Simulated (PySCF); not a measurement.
# SbCl₃: a look at the electrons, part 4 of 4

For SbCl₃, the scripts below compute its lowest excited states, measure its response to a uniform field, see where an electron leaves and enters, localise its valence orbitals and analyse its density (charges, bond critical points, surface potential).

PySCF 2.14.0; Gaussian basis, gas phase. The steps go on from the part before.

## Step 8: Density, bond paths and surface potential (PBE/def2-tzvp)

input.py reads:

```python
import numpy as np
from pyscf import gto, scf, dft
from pyscf.scf import atom_ks, atom_hf
from scipy.linalg import block_diag

def solve(mol, dm0=None, hcore=None):
    mf = (dft.UKS if mol.spin else dft.RKS)(mol, xc='pbe')
    mf.grids.level = 3
    mf = mf.density_fit(auxbasis='def2-universal-jkfit')
    mf.conv_tol, mf.max_cycle = 1e-8, 80
    if hcore is not None:
        mf.get_hcore = lambda *args: hcore
    mf.kernel(dm0)
    if not mf.converged:
        mf = mf.newton().run(mf.mo_coeff, mf.mo_occ, max_cycle=30)
    assert mf.converged, 'SCF not converged'
    return mf

mol = gto.M(atom='''
Cl     1.91484     0.58874     0.62162
Sb     0.00133     0.00212    -0.61927
Cl    -1.47200     1.35908     0.61985
Cl    -0.44685    -1.95418     0.61635
''', basis='def2-tzvp', ecp={'Sb': 'def2-tzvp'}, charge=0, spin=0, verbose=4)
mf = solve(mol)
mf.analyze()
# spherically averaged free atoms, for the promolecule
atom_ks.AtomSphAverageRKS.init_guess_by_vsap = lambda self, mol=None: self.init_guess_by_minao(mol)  # core potentials
atm = atom_ks.get_atm_nrks(mol, xc='pbe')
pro = block_diag(*[(atm[a[0]][2] * atm[a[0]][3]) @ atm[a[0]][2].T for a in mol._atom])
np.savez('result.npz', e=mf.e_tot, c=mf.mo_coeff, occ=mf.mo_occ, eps=mf.mo_energy, pro=pro, dip=mf.dip_moment(verbose=0), s2=mf.spin_square()[0])
```

On the command line:

```
> OMP_NUM_THREADS=1 python input.py
```

The log of the run:

```text
[ENV] PYSCF_TMPDIR <dir>
[ENV] PYSCF_MAX_MEMORY 1650
[INPUT] verbose = 4
[INPUT] num. atoms = 4
[INPUT] num. electrons = 74
[INPUT] charge = 0
[INPUT] spin (= nelec alpha-beta = 2S) = 0
[INPUT] symmetry False subgroup None
[INPUT] Mole.unit = angstrom
[INPUT] Symbol           X                Y                Z      unit          X                Y                Z       unit  Magmom
[INPUT]  1 Cl     1.914840000000   0.588740000000   0.621620000000 AA    3.618523172362   1.112557358576   1.174691553552 Bohr   0.0
[INPUT]  2 Sb     0.001330000000   0.002120000000  -0.619270000000 AA    0.002513335746   0.004006219384  -1.170250697159 Bohr   0.0
[INPUT]  3 Cl    -1.472000000000   1.359080000000   0.619850000000 AA   -2.781676855360   2.568288981374   1.171346738312 Bohr   0.0
[INPUT]  4 Cl    -0.446850000000  -1.954180000000   0.616350000000 AA   -0.844424118762  -3.692864998103   1.164732696876 Bohr   0.0

nuclear repulsion = 395.694062379959
number of shells = 55
number of NR pGTOs = 280
number of NR cGTOs = 161
basis = def2-tzvp
ecp = {'Sb': 'def2-tzvp'}

******** <class 'pyscf.df.df_jk.DFRKS'> ********
method = DFRKS
initial guess = minao
damping factor = 0
level_shift factor = 0
DIIS = <class 'pyscf.scf.diis.CDIIS'>
diis_start_cycle = 1
diis_space = 8
diis_damp = 0
SCF conv_tol = 1e-08
SCF conv_tol_grad = None
SCF max_cycles = 80
direct_scf = False
XC library pyscf.dft.libxc version 7.0.0
    S. Lehtola, C. Steigemann, M. J.T. Oliveira, and M. A.L. Marques.,  SoftwareX 7, 1–5 (2018)
XC functionals = pbe
    J. P. Perdew, K. Burke, and M. Ernzerhof.,  Phys. Rev. Lett. 77, 3865 (1996)
    J. P. Perdew, K. Burke, and M. Ernzerhof.,  Phys. Rev. Lett. 78, 1396 (1997)
    J. P. Perdew, K. Burke, and M. Ernzerhof.,  Phys. Rev. Lett. 77, 3865 (1996)
    J. P. Perdew, K. Burke, and M. Ernzerhof.,  Phys. Rev. Lett. 78, 1396 (1997)
radial grids:
    Treutler-Ahlrichs [JCP 102, 346 (1995); DOI:10.1063/1.469408] (M4) radial grids

becke partition: Becke, JCP 88, 2547 (1988); DOI:10.1063/1.454033
pruning grids: <function nwchem_prune at 0x721b7ed9f600>
grids dens level: 3
symmetrized grids: False
atomic radii adjust function: <function treutler_atomic_radii_adjust at 0x721b7ed9fba0>
small_rho_cutoff = 0
Set gradient conv threshold to 0.0001
Initial guess from minao.
tot grids = 78600
init E= -1582.49186721851
  HOMO = -0.609127202360217  LUMO = -0.555792460898477  gap/eV = 1.45131
cycle= 1 E= -1617.52314212861  delta_E=  -35  |g|= 3.75  |ddm|= 15.3
  HOMO = 0.108746197538813  LUMO = 0.1134471229661  gap/eV = 0.12792
cycle= 2 E= -1591.96021635726  delta_E= 25.6  |g|= 11.1  |ddm|= 30.7
  HOMO = -0.226685408629251  LUMO = -0.023071810311839  gap/eV = 5.54061
cycle= 3 E= -1619.89573859682  delta_E= -27.9  |g|= 1.43  |ddm|= 29.5
  HOMO = -0.237083322772015  LUMO = -0.0903736476045339  gap/eV = 3.99217
cycle= 4 E= -1620.3281325924  delta_E= -0.432  |g|= 0.75  |ddm|= 2.04
  HOMO = -0.274036391082679  LUMO = -0.0957108879763146  gap/eV = 4.85248
cycle= 5 E= -1620.45777136866  delta_E= -0.13  |g|= 0.142  |ddm|= 0.781
  HOMO = -0.278730685391553  LUMO = -0.108688526348595  gap/eV = 4.62708
cycle= 6 E= -1620.46337352585  delta_E= -0.0056  |g|= 0.0655  |ddm|= 0.248
  HOMO = -0.278706712030222  LUMO = -0.106679386135614  gap/eV = 4.68110
cycle= 7 E= -1620.4643987438  delta_E= -0.00103  |g|= 0.00931  |ddm|= 0.0729
  HOMO = -0.277368549362455  LUMO = -0.105239493080125  gap/eV = 4.68387
cycle= 8 E= -1620.46442035005  delta_E= -2.16e-05  |g|= 0.00295  |ddm|= 0.0161
  HOMO = -0.277415813242955  LUMO = -0.105329518708766  gap/eV = 4.68271
cycle= 9 E= -1620.46442269789  delta_E= -2.35e-06  |g|= 0.000737  |ddm|= 0.00248
  HOMO = -0.277420379700188  LUMO = -0.105348648185517  gap/eV = 4.68231
cycle= 10 E= -1620.46442279248  delta_E= -9.46e-08  |g|= 0.000493  |ddm|= 0.0013
  HOMO = -0.277421450236477  LUMO = -0.105357545222472  gap/eV = 4.68210
cycle= 11 E= -1620.46442286352  delta_E= -7.1e-08  |g|= 4.37e-05  |ddm|= 0.000572
  HOMO = -0.277424865796122  LUMO = -0.105359375613812  gap/eV = 4.68214
cycle= 12 E= -1620.46442286399  delta_E= -4.75e-10  |g|= 1.54e-05  |ddm|= 5.48e-05
  HOMO = -0.277423556081733  LUMO = -0.105357662127602  gap/eV = 4.68215
Extra cycle  E= -1620.46442286395  delta_E= 4.09e-11  |g|= 1.97e-05  |ddm|= 2.73e-05
converged SCF energy = -1620.46442286395
**** SCF Summaries ****
Total Energy =                       -1620.464422863953132
Nuclear Repulsion Energy =             395.694062379958837
One-electron Energy =                -3115.845256165474893
Two-electron Energy =                 1099.686770921563038
Two-electron Coulomb Energy =         1203.319435382055872
DFT Exchange-Correlation Energy =     -103.632664460492876
HOMO-LUMO gap [eV] =                     4.682151461262241
**** MO energy ****
MO #1   energy= -100.663787681251  occ= 2
MO #2   energy= -100.663694307667  occ= 2
MO #3   energy= -100.663447497034  occ= 2
MO #4   energy= -9.17818302460011  occ= 2
MO #5   energy= -9.17808563752283  occ= 2
MO #6   energy= -9.17782379397234  occ= 2
MO #7   energy= -6.99915029249261  occ= 2
MO #8   energy= -6.99905560447769  occ= 2
MO #9   energy= -6.99879889269989  occ= 2
MO #10  energy= -6.99258439079368  occ= 2
MO #11  energy= -6.99248170545671  occ= 2
MO #12  energy= -6.99237553019539  occ= 2
MO #13  energy= -6.99228249196346  occ= 2
MO #14  energy= -6.99221641347615  occ= 2
MO #15  energy= -6.99202327040404  occ= 2
MO #16  energy= -5.58432549457902  occ= 2
MO #17  energy= -3.85301267788888  occ= 2
MO #18  energy= -3.85299879792885  occ= 2
MO #19  energy= -3.84910808364631  occ= 2
MO #20  energy= -1.29345134976745  occ= 2
MO #21  energy= -1.29344237587788  occ= 2
MO #22  energy= -1.29009470401134  occ= 2
MO #23  energy= -1.29009064225048  occ= 2
MO #24  energy= -1.28813232422341  occ= 2
MO #25  energy= -0.775531871559248 occ= 2
MO #26  energy= -0.741937381401241 occ= 2
MO #27  energy= -0.741612042492076 occ= 2
MO #28  energy= -0.5346853002915   occ= 2
MO #29  energy= -0.372864416665293 occ= 2
MO #30  energy= -0.372587122209922 occ= 2
MO #31  energy= -0.342686168569628 occ= 2
MO #32  energy= -0.307269190976852 occ= 2
MO #33  energy= -0.307255040709959 occ= 2
MO #34  energy= -0.287242844627186 occ= 2
MO #35  energy= -0.286993510080962 occ= 2
MO #36  energy= -0.282551662844822 occ= 2
MO #37  energy= -0.277423556081733 occ= 2
MO #38  energy= -0.105357662127602 occ= 0
MO #39  energy= -0.104934491924412 occ= 0
MO #40  energy= -0.0861924733251683 occ= 0
MO #41  energy= 0.0745399959220329 occ= 0
MO #42  energy= 0.0792784108917585 occ= 0
MO #43  energy= 0.0792865091148542 occ= 0
MO #44  energy= 0.135563626094913  occ= 0
MO #45  energy= 0.135604255429322  occ= 0
MO #46  energy= 0.145614275283403  occ= 0
MO #47  energy= 0.166365690876792  occ= 0
MO #48  energy= 0.188431090276303  occ= 0
MO #49  energy= 0.188519209457855  occ= 0
MO #50  energy= 0.266430487603143  occ= 0
MO #51  energy= 0.286934640242821  occ= 0
MO #52  energy= 0.286999694101376  occ= 0
MO #53  energy= 0.303887204757978  occ= 0
MO #54  energy= 0.303973035960381  occ= 0
MO #55  energy= 0.306673533023285  occ= 0
MO #56  energy= 0.308947638930025  occ= 0
MO #57  energy= 0.325168917421964  occ= 0
MO #58  energy= 0.325473799979696  occ= 0
MO #59  energy= 0.346371324406475  occ= 0
...
pop of  2 Cl 1s           1.99999
pop of  2 Cl 2s           1.99958
pop of  2 Cl 3s           1.99321
pop of  2 Cl 4s           0.01998
pop of  2 Cl 5s           0.00023
pop of  2 Cl 2px          1.99988
pop of  2 Cl 2py          1.99988
pop of  2 Cl 2pz          1.99988
pop of  2 Cl 3px          1.87816
pop of  2 Cl 3py          1.89159
pop of  2 Cl 3pz          1.90295
pop of  2 Cl 4px          0.00778
pop of  2 Cl 4py          0.00688
pop of  2 Cl 4pz          0.00466
pop of  2 Cl 5px          0.00122
pop of  2 Cl 5py          0.00104
pop of  2 Cl 5pz          0.00121
pop of  2 Cl 6px          0.00058
pop of  2 Cl 6py          0.00054
pop of  2 Cl 6pz          0.00047
pop of  2 Cl 3dxy         0.01299
pop of  2 Cl 3dyz         0.00885
pop of  2 Cl 3dz^2        0.00532
pop of  2 Cl 3dxz         0.01010
pop of  2 Cl 3dx2-y2      0.00474
pop of  2 Cl 4dxy         0.00575
pop of  2 Cl 4dyz         0.00320
pop of  2 Cl 4dz^2        0.00179
pop of  2 Cl 4dxz         0.00363
pop of  2 Cl 4dx2-y2      0.00136
pop of  2 Cl 4f-3         0.00107
pop of  2 Cl 4f-2         0.00240
pop of  2 Cl 4f-1         0.00041
pop of  2 Cl 4f+0         0.00092
pop of  2 Cl 4f+1         0.00048
pop of  2 Cl 4f+2         0.00054
pop of  2 Cl 4f+3         0.00087
pop of  3 Cl 1s           1.99999
pop of  3 Cl 2s           1.99955
pop of  3 Cl 3s           1.99339
pop of  3 Cl 4s           0.01971
pop of  3 Cl 5s           0.00023
pop of  3 Cl 2px          1.99989
pop of  3 Cl 2py          1.99987
pop of  3 Cl 2pz          1.99988
pop of  3 Cl 3px          1.95485
pop of  3 Cl 3py          1.81300
pop of  3 Cl 3pz          1.90352
pop of  3 Cl 4px          0.00242
pop of  3 Cl 4py          0.01217
pop of  3 Cl 4pz          0.00456
pop of  3 Cl 5px          0.00024
pop of  3 Cl 5py          0.00244
pop of  3 Cl 5pz          0.00134
pop of  3 Cl 6px          0.00034
pop of  3 Cl 6py          0.00077
pop of  3 Cl 6pz          0.00048
pop of  3 Cl 3dxy         0.00626
pop of  3 Cl 3dyz         0.01741
pop of  3 Cl 3dz^2        0.00536
pop of  3 Cl 3dxz         0.00277
pop of  3 Cl 3dx2-y2      0.01192
pop of  3 Cl 4dxy         0.00218
pop of  3 Cl 4dyz         0.00738
pop of  3 Cl 4dz^2        0.00178
pop of  3 Cl 4dxz         0.00096
pop of  3 Cl 4dx2-y2      0.00521
pop of  3 Cl 4f-3         0.00102
pop of  3 Cl 4f-2         0.00102
pop of  3 Cl 4f-1         0.00100
pop of  3 Cl 4f+0         0.00113
pop of  3 Cl 4f+1         0.00007
pop of  3 Cl 4f+2         0.00248
pop of  3 Cl 4f+3         0.00090
 ** Mulliken atomic charges  **
charge of    0Cl =     -0.77741
charge of    1Sb =      2.32905
charge of    2Cl =     -0.77414
charge of    3Cl =     -0.77750
Dipole moment(X, Y, Z, Debye):  0.01018,  0.01804, -2.84829
Spherically averaged atomic KS for {'Sb', 'Cl'}

******** <class 'pyscf.scf.atom_ks.AtomSphAverageRKS'> ********
method = AtomSphAverageRKS
initial guess = vsap
damping factor = 0
level_shift factor = 0
diis_start_cycle = 1
diis_space = 12
SCF conv_tol = 1e-09
SCF conv_tol_grad = None
SCF max_cycles = 50
direct_scf = True
direct_scf_tol = 1e-13
XC library pyscf.dft.libxc version 7.0.0
    S. Lehtola, C. Steigemann, M. J.T. Oliveira, and M. A.L. Marques.,  SoftwareX 7, 1–5 (2018)
XC functionals = pbe
    J. P. Perdew, K. Burke, and M. Ernzerhof.,  Phys. Rev. Lett. 77, 3865 (1996)
    J. P. Perdew, K. Burke, and M. Ernzerhof.,  Phys. Rev. Lett. 78, 1396 (1997)
    J. P. Perdew, K. Burke, and M. Ernzerhof.,  Phys. Rev. Lett. 77, 3865 (1996)
    J. P. Perdew, K. Burke, and M. Ernzerhof.,  Phys. Rev. Lett. 78, 1396 (1997)
radial grids:
    Treutler-Ahlrichs [JCP 102, 346 (1995); DOI:10.1063/1.469408] (M4) radial grids

becke partition: Becke, JCP 88, 2547 (1988); DOI:10.1063/1.454033
pruning grids: <function nwchem_prune at 0x721b7ed9f600>
grids dens level: 3
symmetrized grids: False
atomic radii adjust function: <function treutler_atomic_radii_adjust at 0x721b7ed9fba0>
User specified grid scheme (100, 434)
small_rho_cutoff = 0
Set gradient conv threshold to 3.16228e-05
tot grids = 23744
init E= -64.2265791153349
cycle= 1 E= -64.2521741603238  delta_E= -0.0256  |g|=    0  |ddm|= 0.208
cycle= 2 E= -64.2524388210234  delta_E= -0.000265  |g|=    0  |ddm|= 0.0772
cycle= 3 E= -64.2525682768178  delta_E= -0.000129  |g|=    0  |ddm|= 0.0464
cycle= 4 E= -64.2525987070198  delta_E= -3.04e-05  |g|=    0  |ddm|= 0.0232
cycle= 5 E= -64.2526100487812  delta_E= -1.13e-05  |g|=    0  |ddm|= 0.0115
cycle= 6 E= -64.2526110314292  delta_E= -9.83e-07  |g|=    0  |ddm|= 0.00575
cycle= 7 E= -64.2526122037941  delta_E= -1.17e-06  |g|=    0  |ddm|= 0.00289
cycle= 8 E= -64.2526122122698  delta_E= -8.48e-09  |g|=    0  |ddm|= 0.000804
cycle= 9 E= -64.2526122400359  delta_E= -2.78e-08  |g|=    0  |ddm|= 0.000402
cycle= 10 E= -64.2526122400689  delta_E= -3.3e-11  |g|=    0  |ddm|= 4.97e-05
Extra cycle  E= -64.2526122400938  delta_E= -2.49e-11  |g|=    0  |ddm|= 4.36e-05
Atomic HF for atom  Cl  converged. SCF energy = -64.2526122400938

******** <class 'pyscf.scf.atom_ks.AtomSphAverageRKS'> ********
method = AtomSphAverageRKS
initial guess = vsap
damping factor = 0
level_shift factor = 0
diis_start_cycle = 1
diis_space = 12
SCF conv_tol = 1e-09
SCF conv_tol_grad = None
SCF max_cycles = 50
direct_scf = True
direct_scf_tol = 1e-13
XC library pyscf.dft.libxc version 7.0.0
    S. Lehtola, C. Steigemann, M. J.T. Oliveira, and M. A.L. Marques.,  SoftwareX 7, 1–5 (2018)
XC functionals = pbe
    J. P. Perdew, K. Burke, and M. Ernzerhof.,  Phys. Rev. Lett. 77, 3865 (1996)
    J. P. Perdew, K. Burke, and M. Ernzerhof.,  Phys. Rev. Lett. 78, 1396 (1997)
    J. P. Perdew, K. Burke, and M. Ernzerhof.,  Phys. Rev. Lett. 77, 3865 (1996)
    J. P. Perdew, K. Burke, and M. Ernzerhof.,  Phys. Rev. Lett. 78, 1396 (1997)
radial grids:
    Treutler-Ahlrichs [JCP 102, 346 (1995); DOI:10.1063/1.469408] (M4) radial grids

becke partition: Becke, JCP 88, 2547 (1988); DOI:10.1063/1.454033
pruning grids: <function nwchem_prune at 0x721b7ed9f600>
grids dens level: 3
symmetrized grids: False
atomic radii adjust function: <function treutler_atomic_radii_adjust at 0x721b7ed9fba0>
User specified grid scheme (100, 434)
small_rho_cutoff = 0
Set gradient conv threshold to 3.16228e-05
tot grids = 22968
init E= 193.622930748967
cycle= 1 E= 156.588596293965  delta_E=  -37  |g|=    0  |ddm|= 14.6
cycle= 2 E= 156.833751619461  delta_E= 0.245  |g|=    0  |ddm|= 7.03
cycle= 3 E= 155.539961868227  delta_E= -1.29  |g|=    0  |ddm|= 3.01
cycle= 4 E= 155.539769820501  delta_E= -0.000192  |g|=    0  |ddm|= 0.0828
cycle= 5 E= 155.5397243186  delta_E= -4.55e-05  |g|=    0  |ddm|= 0.0456
cycle= 6 E= 155.53968248009  delta_E= -4.18e-05  |g|=    0  |ddm|= 0.0276
cycle= 7 E= 155.539682111539  delta_E= -3.69e-07  |g|=    0  |ddm|= 0.0139
cycle= 8 E= 155.539678490967  delta_E= -3.62e-06  |g|=    0  |ddm|= 0.00674
cycle= 9 E= 155.539678490257  delta_E= -7.1e-10  |g|=    0  |ddm|= 0.000314
Extra cycle  E= 155.539678489985  delta_E= -2.72e-10  |g|=    0  |ddm|= 0.000317
Atomic HF for atom  Sb  converged. SCF energy = 155.539678489985
```

It took 16 s on 1 thread of Intel Xeon Platinum 8488C (Sapphire Rapids), shared host; peak memory 0.54 GiB.

## Step 9: What the saved matrices give

Deformation density: the molecule less spherical free atoms.

Cl1–Sb2 and Sb2–Cl3: +0.05 e/Å³ at the bond critical point (bond length 2.35 Å, Mayer order 1.1). Sb2–Cl4: +0.05 e/Å³ at the bond critical point (bond length 2.36 Å, Mayer order 1.1). In all, 0.9 electrons are displaced relative to the promolecule. A small or negative value marks a very polar bond or one between electron-rich atoms, whose free-atom densities already overlap strongly.

The highest Hirshfeld charge is on Sb2 (+0.49 e), the lowest on Cl1, Cl3 and Cl4 (−0.16 e).

```tsv
atom	charge (e)
Cl1	−0.16
Sb2	+0.49
Cl3	−0.16
Cl4	−0.16
```

Topology of the density (QTAIM).

4 nuclei, 3 bond, 0 ring and 0 cage critical points: 4 − 3 + 0 − 0 = 1, as the Poincaré–Hopf relation requires.

```
        bond  length (Å)  ρ (a.u.)  ∇²ρ (a.u.)     ε  H (a.u.)
Cl1–Sb2 (×2)       2.355     0.090       +0.12  0.01    −0.033
     Sb2–Cl4       2.357     0.090       +0.12  0.01    −0.033
```

Polar or intermediate (positive Laplacian, negative energy density H): ρ = 0.090, ∇²ρ = +0.12, H = −0.033 a.u.

On the 0.001 a.u. surface of the density.

The lowest local ionisation energy is 8.8 eV, 2.1 Å from Cl4, and at symmetry-equivalent points. Further minima include 8.9 eV, 2.1 Å from Cl4, and at symmetry-equivalent points; 8.9 eV, 2.4 Å from Sb2. For comparison, the highest occupied orbital lies at −7.5 eV.

About 133 Å³; the dipole moment is 2.8 D.

## Step 10: Outcome

This closing draws on all 4 parts.

```
                                                  quantity            value
           lowest singlet excitation (CAM-B3LYP/def2-svpd)          5.61 eV
          polarisability along the field (wB97X/def2-svpd)       87.5 bohr³
localised occupied orbitals above −45 eV (wB97X/def2-svpd)               18
                             dipole moment (PBE/def2-tzvp)           2.85 D
                                HOMO, LUMO (PBE/def2-tzvp)  -7.55, -2.87 eV
```

**Reading.** At PBE/def2-tzvp: The highest Hirshfeld charge is on Sb2 (+0.49 e), the lowest on Cl1, Cl3 and Cl4 (−0.16 e). The geometry was not optimised at these levels.
